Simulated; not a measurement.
# AlGaN2: freezing in a mode

This session takes AlGaN2 and sets out to freeze in mode 7 at growing amplitude.

Method: DFT LDA, scalar-relativistic, plane waves, PAW.

1 further run of the same task is left out (set aside as unsound or not needed). Runs told in other sessions of the task aren't counted.

**1. The structure to begin with**

It takes space group P3m1 (No. 156, trigonal). The conventional cell has a = 3.119 Å, b = 3.119 Å, c = 5.052 Å, α = 90.00°, β = 90.00°, γ = 120.00°. Al (site symmetry 3m) has 4 N at 1.88 to 1.89 Å in its first shell of neighbours. Ga (site symmetry 3m) is surrounded by 4 N at 1.92 to 1.94 Å. N (site symmetry 3m) has 3 Al at 1.89 Å and 1 Ga at 1.94 Å in its first shell of neighbours. N (site symmetry 3m) is surrounded by 1 Al at 1.88 Å and 3 Ga at 1.92 Å.

As a file:

```cif
data_structure
_symmetry_space_group_name_H-M 'P 1'
_symmetry_Int_Tables_number 1
_cell_length_a 3.1194
_cell_length_b 3.1194
_cell_length_c 5.0521
_cell_angle_alpha 90.000
_cell_angle_beta 90.000
_cell_angle_gamma 120.000
_cell_volume 42.57
loop_
_atom_site_label
_atom_site_type_symbol
_atom_site_fract_x
_atom_site_fract_y
_atom_site_fract_z
_atom_site_occupancy
Al1 Al 0.00000 0.00000 0.99952 1
Ga1 Ga 0.66667 0.33333 0.49720 1
N1 N 0.66667 0.33333 0.11284 1
N2 N 0.00000 0.00000 0.62684 1
```

It goes back to an entry of the Materials Project, which need not be the stable form.

It is the result of an earlier relaxation at this level (volume 10.64 Å³/atom; gap on the mesh: 3.09 eV).

**2. The reference cell**

Reference values: F = -4971.9219 eV; pressure 0.00 GPa; largest force 0.001 eV/Å; gap on the mesh 3.09 eV. It was computed beforehand with the settings of the runs below.

**3. Next: freezing in a mode**

Mode 7 of the phonon run on this cell, counted from the lowest, is frozen in: each atom moves by x times its row below, so x is the largest displacement.

```
atom     ux      uy     uz
 Al1  0.000  -0.027  0.000
 Ga2  0.000  -0.180  0.000
  N3  0.000  -0.055  0.000
  N4  0.000   1.000  0.000
```

**4. x = -0.300 Å**

Contents of input.yaml:

```yaml
crystal:
  lattice:
    - [3.1194020693, 0.0, 0.0]
    - [-1.5597010346, 2.7014814366, 0.0]
    - [0.0, 0.0, 5.0520926231]
  atoms:
    - { symbol: Al, position: [0.001478428, 0.002956856, 0.999515185] }
    - { symbol: Ga, position: [0.6766356181, 0.3532712362, 0.4972036946] }
    - { symbol: "N", position: [0.6697211733, 0.3394423466, 0.1128429955] }
    - { symbol: "N", position: [-0.05552509, -0.1110501801, 0.6268381348] }
basis:
  ecutwfc: 420
kpoints:
  mp_grid: { grid: [12, 12, 6] }
hamiltonian:
  xc: lda
scf:
  occupations: { method: gaussian, width: 0.05 }
output:
  forces: true
  stress: true
  eigenvalues: true
  write_density: true
  write_potential: true
  elf: true
  volumetric_format: npy
```

Command:

```console
$ dft run input.yaml --threads 2 --pin off --max-ram 5120MiB --backend cpu --events-out ev --progress --plain --runs-dir out
```

The program printed:

```text
Warning: RAYON_NUM_THREADS=2 ignored (pool sized by the plan → 2); use --threads N
Engine: dft, aarch64-unknown-linux-gnu
Pseudopotentials: kind: paw
Pseudopotential: Al, paw, valence charge 3, recommended cutoff 420 eV (normal), Al.paw
Pseudopotential: Ga, paw, valence charge 13, recommended cutoff 420 eV (normal), Ga.paw
Pseudopotential: N, paw, valence charge 5, recommended cutoff 420 eV (normal), N.paw
Functional definition: SPW92
  exchange = slater_x
  correlation = pw_c
Crystal: 4 atoms, lattice volume = 42.574 Å³
Basis set: ecut = 420 eV, 833 PW (Γ)
Bands: 17, of which v1, the nominal top of the filled ones, is band 13 counted from 1 (12 counted from 0)
Symmetry: 2 space group operations
Space group: Cm (ITA 8), of the structure as read, at distance tolerance 3.5e-5 Å
k-points: 242 of 864 (time reversal used)
Non-local potential: Al, projectors of the file, l = 0: 2, l = 1: 2, l = 2: 1
Non-local potential: Ga, projectors of the file, l = 0: 2, l = 1: 2, l = 2: 3, l = 3: 1
Non-local potential: N, projectors of the file, l = 0: 2, l = 1: 2, l = 2: 1
PAW form: soft (Blöchl's): semilocal exchange-correlation on the pseudo side does not see the compensation charge
PAW frozen core: Al, regenerated for the run's functional, and the local potential with it (the file was generated under x = pbe(κ = 0.804, μ = 0.2195149727645171), c = pbe(β = 0.06672455060314922))
PAW frozen core: Ga, regenerated for the run's functional, and the local potential with it (the file was generated under x = pbe(κ = 0.804, μ = 0.2195149727645171), c = pbe(β = 0.06672455060314922))
PAW frozen core: N, regenerated for the run's functional, and the local potential with it (the file was generated under x = pbe(κ = 0.804, μ = 0.2195149727645171), c = pbe(β = 0.06672455060314922))
PAW one-centre angular grid: Al, 110 points (default); XC on 64 Gauss nodes
PAW one-centre angular grid: Ga, 590 points (default); XC on 64 Gauss nodes
PAW one-centre angular grid: N, 110 points (default); XC on 64 Gauss nodes
Initial density: superposition of atomic densities (neutral atoms: chi_scale 0, normalization atom), corrected by the library's trained network
Initial wavefunctions: pseudopotential atomic-orbital guess
Functional: x = slater, c = lda
SCF iter   1: F=—  HF=-4970.515239 eV  |F-HF|=—  |Δ(HF+E_count)|=         —  Δρ=1.17e-2  dr2=6.20e-2  ethr=1.77e-3  ⟨swp⟩=5.3  Hψ=21167  notcnv=0
preconditioner: auto → none  [insulator: Δε(μ)=2.567 eV  Ē_g=15.647 eV  σ=0.050 eV  W_gap=1.00  n_scr=10 (ndim 8)  ℏωp=29.0 eV  f_vac=0.000  D(μ)=0.00/eV (n_scr^D=0)  ε∞_Penn≈4.4]
SCF iter   2: F=—  HF=-4970.497671 eV  |F-HF|=—  |Δ(HF+E_count)|=   1.76e-2  Δρ=3.20e-3  dr2=3.18e-3  ethr=2.38e-4  ⟨swp⟩=2.5  Hψ=7636  notcnv=0
SCF iter   3: F=—  HF=-4970.496593 eV  |F-HF|=—  |Δ(HF+E_count)|=   1.08e-3  Δρ=1.11e-3  dr2=2.13e-4  ethr=1.22e-5  ⟨swp⟩=2.3  Hψ=6168  notcnv=0
SCF iter   4: F=—  HF=-4970.496541 eV  |F-HF|=—  |Δ(HF+E_count)|=   5.22e-5  Δρ=1.87e-4  dr2=1.18e-5  ethr=8.20e-7  ⟨swp⟩=2.3  Hψ=7356  notcnv=0
SCF iter   5: F=—  HF=-4970.496526 eV  |F-HF|=—  |Δ(HF+E_count)|=   1.45e-5  Δρ=6.46e-5  dr2=8.89e-7  ethr=4.55e-8  ⟨swp⟩=2.0  Hψ=7260  notcnv=0
SCF iter   6: F=-4970.496526 eV  HF=-4970.496526 eV  |F-HF|=8.69e-8  |Δ(HF+E_count)|=   8.19e-8  Δρ=1.02e-5  dr2=8.89e-8  ethr=3.85e-10  ⟨swp⟩=9.0  Hψ=30992  notcnv=0
SCF 1 converged in 6 iterations: F = -4970.496526 eV  dr2 = 8.89e-8
  Residual-converged pass: ⟨swp⟩=1.0  Hψ=5085  notcnv=0  max |occ|·‖R‖ = 7.1e-9 eV (tolerance 1.0e-8 eV)  dr2=8.89e-8  dr2_onsite=4.04e-8  max |Δocc| = 3.0e-306
SCF converged after 6 iterations
Free energy (F): -4970.496526 eV
Harris-Foulkes:  -4970.496526 eV  (|F-HF|=8.69e-8)
Internal energy: -4970.496526 eV  (E = F + TS)
E sigma→0 (E₀):  -4970.496526 eV
Fermi energy:    10.248593 eV
--- Per-component energies (eV) ---
  E_band       = -1.891260
  E_kinetic    = 409.817340
  E_local      = -2580.548176  (includes V_loc(G=0)·N_el)
  E_nonlocal   = 535.411236
  E_hartree    = 1169.751263
  E_xc         = -230.000977
  E_vxc        = -243.698785  (∫ρ·V_xc dr)
  E_paw        = -2595.505500  (= ΣΔE_a)
  E_vpaw       = -462.371389  (= ΣTr[D̂ρ^β])
  E_aug_tail   = 0.000040  (compensation charges beyond the density's cutoff)
  E_ewald      = -1681.366036
  E_core_change = 1.944285  (= ΣΔE_core)
  E_smearing   = -0.000000  (= −TS)
  E_closure    = -0.000000  (closes the sum)
  Σ components = -4970.496526   (vs F -4970.496526, Δ=0.00e0)
--- Forces (eV/Å), atoms counted from 1 ---
  atom   1  Al    -0.00000000    -0.29299097    -0.31649395
  atom   2  Ga    -0.00000000    -9.43544120    -3.22012937
  atom   3  N     -0.00000000    -0.40964387     0.05698217
  atom   4  N      0.00000000    10.13809534     3.47946956
  max |Σ_I F_I| component: 1.72e-4 eV/Å
--- Stress (GPa, compression-positive) ---
       -8.091574       0.000000       0.000000
        0.000000      38.619844      19.941487
        0.000000      19.941486       6.541180
  P = ⅓ Tr σ = 12.3565 GPa (123.565 kbar)
--- Band table (eV; the first three rows and the last of 242) ---
  k-point 0: bands = ["-7.6520", "-6.1979", "-4.9361", "-4.9175", "-4.6956", "-4.6488", "-3.4747", "1.7397", "7.0640", "7.5414", "8.0861", "8.7810", "8.9432", "11.5536", "14.1700", "17.8909", "18.8990"]
  k-point 1: bands = ["-7.5944", "-6.2005", "-4.9360", "-4.9117", "-4.6960", "-4.6492", "-3.7119", "2.2002", "7.1016", "7.5535", "7.7555", "8.3955", "8.9418", "12.0732", "14.2073", "17.7977", "18.7336"]
  k-point 2: bands = ["-7.4664", "-6.2076", "-4.9360", "-4.8902", "-4.6972", "-4.6500", "-4.1544", "3.3104", "6.4443", "7.4037", "7.5784", "8.0603", "8.9392", "12.9264", "14.2618", "17.6063", "18.4482"]
  k-point 241: bands = ["-6.8623", "-5.3529", "-4.9315", "-4.8099", "-4.7213", "-3.9835", "-2.9500", "3.2053", "3.5605", "4.6256", "5.2345", "7.1070", "7.1773", "14.3903", "14.6595", "16.6973", "17.3441"]
```

Run time: 13 s. Hardware: 2 threads of Arm Neoverse V1, shared host; peak memory 0.46 GiB.

The maps below are laid out on this run's own conventional cell (a, b, c = 5.403, 3.119, 5.052 Å).

Density in a lattice plane of the grid's cell (edges 5.40 and 5.05 Å, at 0.000 of the third edge), which holds Al and Ga and N.

Ten even steps from '0' (0.04 e/Å³) to '9' (45.56 e/Å³):
```
000000000000000000000000
000000000000000000000000
000000000000000000000000
000000000000000000000000
000000000000000000000000
000000000000000000000000
000000000000000000000000
000000134200000000000000
000000279510000000000000
000000134200000000000000
000000000000000000000000
000000000000000000000000
000000000000000000000000
000000000000000000000000
000000000000000000000000
000000000000000000000000
000000000000000000000000
000000000000000000000000
```
Columns run along the first of these edges and rows up along the second, over one cell in 24 and 18 even steps from the bottom left corner. Atoms in the plane (fractional): Al at (1.00, 0.00), Ga at (0.32, 0.50), N at (0.33, 0.89), N at (0.06, 0.37).

ELF in the same plane.

Ten even steps from '0' (0.01) to '9' (0.89):
```
002799864689852000111000
004899820378852000111100
014789853588741000011110
012468888887531000000110
001235677765310000000000
000112333333210000000000
332222111122210000000112
676532000012211000011346
888852002001211000012578
756874100011111000013688
402686311111110000013688
623787322211110000013688
988886321111000000002589
999864210000000000002579
998631000000000000001358
233212233432110000000111
000146677776521000010000
000489988898742000111000
```
Columns run along the first of these edges and rows up along the second, over one cell in 24 and 18 even steps from the bottom left corner. Atoms in the plane (fractional): Al at (1.00, 0.00), Ga at (0.32, 0.50), N at (0.33, 0.89), N at (0.06, 0.37).

Both are smooth fields of the valence electrons: close to the nuclei they are not physical.

The highest ELF values outside the cores: 0.90 on the N–Al line, 0.7 Å from N; 0.83 on the N–Ga line, 0.7 Å from N; 0.82 in the shell around N, 0.6 Å from N.

**5. At x = 0.225 Å**

Contents of input.yaml:

```yaml
crystal:
  lattice:
    - [3.1194020693, 0.0, 0.0]
    - [-1.5597010346, 2.7014814366, 0.0]
    - [0.0, 0.0, 5.0520926231]
  atoms:
    - { symbol: Al, position: [-0.001108821, -0.002217642, 0.999515185] }
    - { symbol: Ga, position: [0.6591899531, 0.3183799062, 0.4972036946] }
    - { symbol: "N", position: [0.6643757867, 0.3287515734, 0.1128429955] }
    - { symbol: "N", position: [0.0416438175, 0.0832876351, 0.6268381348] }
basis:
  ecutwfc: 420
kpoints:
  mp_grid: { grid: [12, 12, 6] }
hamiltonian:
  xc: lda
scf:
  occupations: { method: gaussian, width: 0.05 }
output:
  forces: true
  stress: true
  eigenvalues: true
```

Command:

```console
$ dft run input.yaml --threads 2 --pin off --max-ram 5120MiB --backend cpu --events-out ev --progress --plain --runs-dir out
```

The program printed, cut to the lines that bear on the results:

```text
[...]
SCF converged after 6 iterations
Free energy (F): -4971.551550 eV
[...]
E sigma→0 (E₀):  -4971.551550 eV
Fermi energy:    10.262021 eV
[...]
--- Forces (eV/Å), atoms counted from 1 ---
  atom   1  Al     0.00000000     0.20555091    -0.16041983
  atom   2  Ga     0.00000000     2.01981415    -0.77737359
  atom   3  N      0.00000000     0.16699122     0.01593214
  atom   4  N     -0.00000000    -2.39237415     0.92169059
[...]
--- Stress (GPa, compression-positive) ---
       13.749209      -0.000000      -0.000000
       -0.000000      -4.756727      -2.978480
       -0.000000      -2.978481       1.157265
  P = ⅓ Tr σ = 3.3832 GPa (33.832 kbar)
--- Band table (eV; the first three rows and the last of 242) ---
  k-point 0: bands = ["-7.3095", "-5.9929", "-4.8872", "-4.7326", "-4.5458", "-4.5281", "-3.4889", "1.7569", "7.0947", "7.5498", "8.2899", "8.4431", "8.9087", "11.6154", "14.2168", "18.1426", "19.1271"]
[...]
```

Run time: 9.1 s. Hardware: 2 threads of Arm Neoverse V1, shared host; peak memory 0.46 GiB.

**6. x = -0.150 Å**

Contents of input.yaml:

```yaml
crystal:
  lattice:
    - [3.1194020693, 0.0, 0.0]
    - [-1.5597010346, 2.7014814366, 0.0]
    - [0.0, 0.0, 5.0520926231]
  atoms:
    - { symbol: Al, position: [0.000739214, 0.001478428, 0.999515185] }
    - { symbol: Ga, position: [0.6716511424, 0.3433022847, 0.4972036946] }
    - { symbol: "N", position: [0.66819392, 0.33638784, 0.1128429955] }
    - { symbol: "N", position: [-0.027762545, -0.05552509, 0.6268381348] }
basis:
  ecutwfc: 420
kpoints:
  mp_grid: { grid: [12, 12, 6] }
hamiltonian:
  xc: lda
scf:
  occupations: { method: gaussian, width: 0.05 }
output:
  forces: true
  stress: true
  eigenvalues: true
```

Command:

```console
$ dft run input.yaml --threads 2 --pin off --max-ram 5120MiB --backend cpu --events-out ev --progress --plain --runs-dir out
```

The program printed, cut to the lines that bear on the results:

```text
Warning: RAYON_NUM_THREADS=2 ignored (pool sized by the plan → 2); use --threads N
[...]
Pseudopotentials: kind: paw
Pseudopotential: Al, paw, valence charge 3, recommended cutoff 420 eV (normal), Al.paw
Pseudopotential: Ga, paw, valence charge 13, recommended cutoff 420 eV (normal), Ga.paw
Pseudopotential: N, paw, valence charge 5, recommended cutoff 420 eV (normal), N.paw
Functional definition: SPW92
[...]
Crystal: 4 atoms, lattice volume = 42.574 Å³
Basis set: ecut = 420 eV, 833 PW (Γ)
Bands: 17, of which v1, the nominal top of the filled ones, is band 13 counted from 1 (12 counted from 0)
Symmetry: 2 space group operations
Space group: Cm (ITA 8), of the structure as read, at distance tolerance 3.5e-5 Å
k-points: 242 of 864 (time reversal used)
[...]
SCF iter   1: F=—  HF=-4971.659555 eV  |F-HF|=—  |Δ(HF+E_count)|=         —  Δρ=1.17e-2  dr2=6.13e-2  ethr=1.77e-3  ⟨swp⟩=5.2  Hψ=20644  notcnv=0
[...]
SCF iter   6: F=-4971.640757 eV  HF=-4971.640757 eV  |F-HF|=7.77e-8  |Δ(HF+E_count)|=   5.53e-8  Δρ=1.02e-5  dr2=8.70e-8  ethr=3.85e-10  ⟨swp⟩=5.6  Hψ=20060  notcnv=0
[...]
SCF converged after 6 iterations
Free energy (F): -4971.640757 eV
[...]
E sigma→0 (E₀):  -4971.640757 eV
Fermi energy:    10.191766 eV
[...]
--- Forces (eV/Å), atoms counted from 1 ---
  atom   1  Al    -0.00000000    -0.13886049    -0.08254581
  atom   2  Ga    -0.00000000    -3.26576446    -0.61660828
  atom   3  N     -0.00000000    -0.16972420     0.01384497
  atom   4  N      0.00000000     3.57436314     0.68514461
[...]
--- Stress (GPa, compression-positive) ---
       -5.622903       0.000000       0.000000
        0.000000      12.094370       6.425193
        0.000000       6.425191       1.147745
  P = ⅓ Tr σ = 2.5397 GPa (25.397 kbar)
--- Band table (eV; the first three rows and the last of 242) ---
  k-point 0: bands = ["-7.2675", "-5.9641", "-4.8120", "-4.7670", "-4.5103", "-4.5089", "-3.5222", "1.7519", "7.2321", "7.5168", "8.2552", "8.5865", "8.7673", "11.6163", "14.1865", "18.1924", "18.9950"]
[...]
```

Wall time 9.1 s (2 threads of Arm Neoverse V1, shared host); peak memory 0.46 GiB.

**7. x = 0.075 Å**

Contents of input.yaml:

```yaml
crystal:
  lattice:
    - [3.1194020693, 0.0, 0.0]
    - [-1.5597010346, 2.7014814366, 0.0]
    - [0.0, 0.0, 5.0520926231]
  atoms:
    - { symbol: Al, position: [-0.000369607, -0.000739214, 0.999515185] }
    - { symbol: Ga, position: [0.6641744288, 0.3283488576, 0.4972036946] }
    - { symbol: "N", position: [0.66590304, 0.33180608, 0.1128429955] }
    - { symbol: "N", position: [0.0138812725, 0.027762545, 0.6268381348] }
basis:
  ecutwfc: 420
kpoints:
  mp_grid: { grid: [12, 12, 6] }
hamiltonian:
  xc: lda
scf:
  occupations: { method: gaussian, width: 0.05 }
output:
  forces: true
  stress: true
  eigenvalues: true
```

Command:

```console
$ dft run input.yaml --threads 2 --pin off --max-ram 5120MiB --backend cpu --events-out ev --progress --plain --runs-dir out
```

The program printed, cut to the lines that bear on the results:

```text
Warning: RAYON_NUM_THREADS=2 ignored (pool sized by the plan → 2); use --threads N
[...]
Pseudopotentials: kind: paw
Pseudopotential: Al, paw, valence charge 3, recommended cutoff 420 eV (normal), Al.paw
Pseudopotential: Ga, paw, valence charge 13, recommended cutoff 420 eV (normal), Ga.paw
Pseudopotential: N, paw, valence charge 5, recommended cutoff 420 eV (normal), N.paw
Functional definition: SPW92
[...]
Crystal: 4 atoms, lattice volume = 42.574 Å³
Basis set: ecut = 420 eV, 833 PW (Γ)
Bands: 17, of which v1, the nominal top of the filled ones, is band 13 counted from 1 (12 counted from 0)
Symmetry: 2 space group operations
Space group: Cm (ITA 8), of the structure as read, at distance tolerance 3.5e-5 Å
k-points: 242 of 864 (time reversal used)
[...]
SCF iter   1: F=—  HF=-4971.890081 eV  |F-HF|=—  |Δ(HF+E_count)|=         —  Δρ=1.17e-2  dr2=6.16e-2  ethr=1.77e-3  ⟨swp⟩=5.2  Hψ=20577  notcnv=0
[...]
SCF iter   6: F=-4971.871112 eV  HF=-4971.871112 eV  |F-HF|=7.75e-8  |Δ(HF+E_count)|=   5.51e-8  Δρ=1.01e-5  dr2=8.45e-8  ethr=3.85e-10  ⟨swp⟩=5.5  Hψ=19816  notcnv=0
[...]
SCF converged after 6 iterations
Free energy (F): -4971.871112 eV
[...]
E sigma→0 (E₀):  -4971.871112 eV
Fermi energy:    10.154778 eV
[...]
--- Forces (eV/Å), atoms counted from 1 ---
  atom   1  Al     0.00000000     0.06629849    -0.01971075
  atom   2  Ga     0.00000000     0.97098779    -0.10879114
  atom   3  N      0.00000000     0.06547964     0.00353229
  atom   4  N     -0.00000000    -1.10277306     0.12480847
[...]
--- Stress (GPa, compression-positive) ---
        3.953856      -0.000000      -0.000000
       -0.000000      -2.761691      -1.678552
       -0.000000      -1.678554       0.208480
  P = ⅓ Tr σ = 0.4669 GPa (4.669 kbar)
--- Band table (eV; the first three rows and the last of 242) ---
  k-point 0: bands = ["-7.1932", "-5.8954", "-4.7876", "-4.7389", "-4.4756", "-4.4691", "-3.5387", "1.7549", "7.3257", "7.4767", "8.4248", "8.4470", "8.6776", "11.6319", "14.1895", "18.2866", "19.0708"]
[...]
```

Wall time 8.9 s (2 threads of Arm Neoverse V1, shared host); peak memory 0.46 GiB.

**8. Point x = 0.300 Å**

Contents of input.yaml:

```yaml
crystal:
  lattice:
    - [3.1194020693, 0.0, 0.0]
    - [-1.5597010346, 2.7014814366, 0.0]
    - [0.0, 0.0, 5.0520926231]
  atoms:
    - { symbol: Al, position: [-0.001478428, -0.002956856, 0.999515185] }
    - { symbol: Ga, position: [0.6566977153, 0.3133954305, 0.4972036946] }
    - { symbol: "N", position: [0.66361216, 0.32722432, 0.1128429955] }
    - { symbol: "N", position: [0.05552509, 0.1110501801, 0.6268381348] }
basis:
  ecutwfc: 420
kpoints:
  mp_grid: { grid: [12, 12, 6] }
hamiltonian:
  xc: lda
scf:
  occupations: { method: gaussian, width: 0.05 }
output:
  forces: true
  stress: true
  eigenvalues: true
```

Command:

```console
$ dft run input.yaml --threads 2 --pin off --max-ram 5120MiB --backend cpu --events-out ev --progress --plain --runs-dir out
```

The program printed, cut to the lines that bear on the results:

```text
[...]
SCF converged after 7 iterations
Free energy (F): -4971.330159 eV
[...]
E sigma→0 (E₀):  -4971.330159 eV
Fermi energy:    10.294094 eV
[...]
--- Forces (eV/Å), atoms counted from 1 ---
  atom   1  Al     0.00000000     0.28209591    -0.26566244
  atom   2  Ga     0.00000000     2.19491028    -1.22702849
  atom   3  N      0.00000000     0.20378228     0.02087534
  atom   4  N     -0.00000000    -2.68078888     1.47184759
[...]
--- Stress (GPa, compression-positive) ---
       19.162417      -0.000000      -0.000000
       -0.000000      -4.917888      -2.783911
       -0.000000      -2.783915       1.796465
  P = ⅓ Tr σ = 5.3470 GPa (53.470 kbar)
--- Band table (eV; the first three rows and the last of 242) ---
  k-point 0: bands = ["-7.3962", "-6.0501", "-4.9410", "-4.7416", "-4.5915", "-4.5745", "-3.4497", "1.7615", "6.9618", "7.5643", "8.2356", "8.4779", "8.9773", "11.6109", "14.2457", "18.0639", "19.1740"]
[...]
```

It took 10 s on 2 threads of Arm Neoverse V1, shared host; peak memory 0.46 GiB.

**9. x = -0.225 Å**

Contents of input.yaml:

```yaml
crystal:
  lattice:
    - [3.1194020693, 0.0, 0.0]
    - [-1.5597010346, 2.7014814366, 0.0]
    - [0.0, 0.0, 5.0520926231]
  atoms:
    - { symbol: Al, position: [0.001108821, 0.002217642, 0.999515185] }
    - { symbol: Ga, position: [0.6741433802, 0.3482867604, 0.4972036946] }
    - { symbol: "N", position: [0.6689575467, 0.3379150933, 0.1128429955] }
    - { symbol: "N", position: [-0.0416438175, -0.0832876351, 0.6268381348] }
basis:
  ecutwfc: 420
kpoints:
  mp_grid: { grid: [12, 12, 6] }
hamiltonian:
  xc: lda
scf:
  occupations: { method: gaussian, width: 0.05 }
output:
  forces: true
  stress: true
  eigenvalues: true
```

Command:

```console
$ dft run input.yaml --threads 2 --pin off --max-ram 5120MiB --backend cpu --events-out ev --progress --plain --runs-dir out
```

The program printed, cut to the lines that bear on the results:

```text
[...]
SCF converged after 6 iterations
Free energy (F): -4971.211638 eV
[...]
E sigma→0 (E₀):  -4971.211638 eV
Fermi energy:    10.227977 eV
[...]
--- Forces (eV/Å), atoms counted from 1 ---
  atom   1  Al    -0.00000000    -0.21443729    -0.18303022
  atom   2  Ga    -0.00000000    -5.86616546    -1.57707972
  atom   3  N     -0.00000000    -0.27949440     0.03129488
  atom   4  N      0.00000000     6.36011588     1.72864584
[...]
--- Stress (GPa, compression-positive) ---
       -7.224112       0.000000       0.000000
        0.000000      23.081776      11.969766
        0.000000      11.969764       3.047127
  P = ⅓ Tr σ = 6.3016 GPa (63.016 kbar)
--- Band table (eV; the first three rows and the last of 242) ---
  k-point 0: bands = ["-7.4099", "-6.0689", "-4.8533", "-4.8256", "-4.5830", "-4.5660", "-3.4987", "1.7469", "7.1379", "7.5382", "8.1585", "8.6747", "8.8654", "11.5906", "14.1806", "18.0578", "18.9430"]
[...]
```

Run time: 9.1 s. Hardware: 2 threads of Arm Neoverse V1, shared host; peak memory 0.46 GiB.

[end of part 1 of 2]
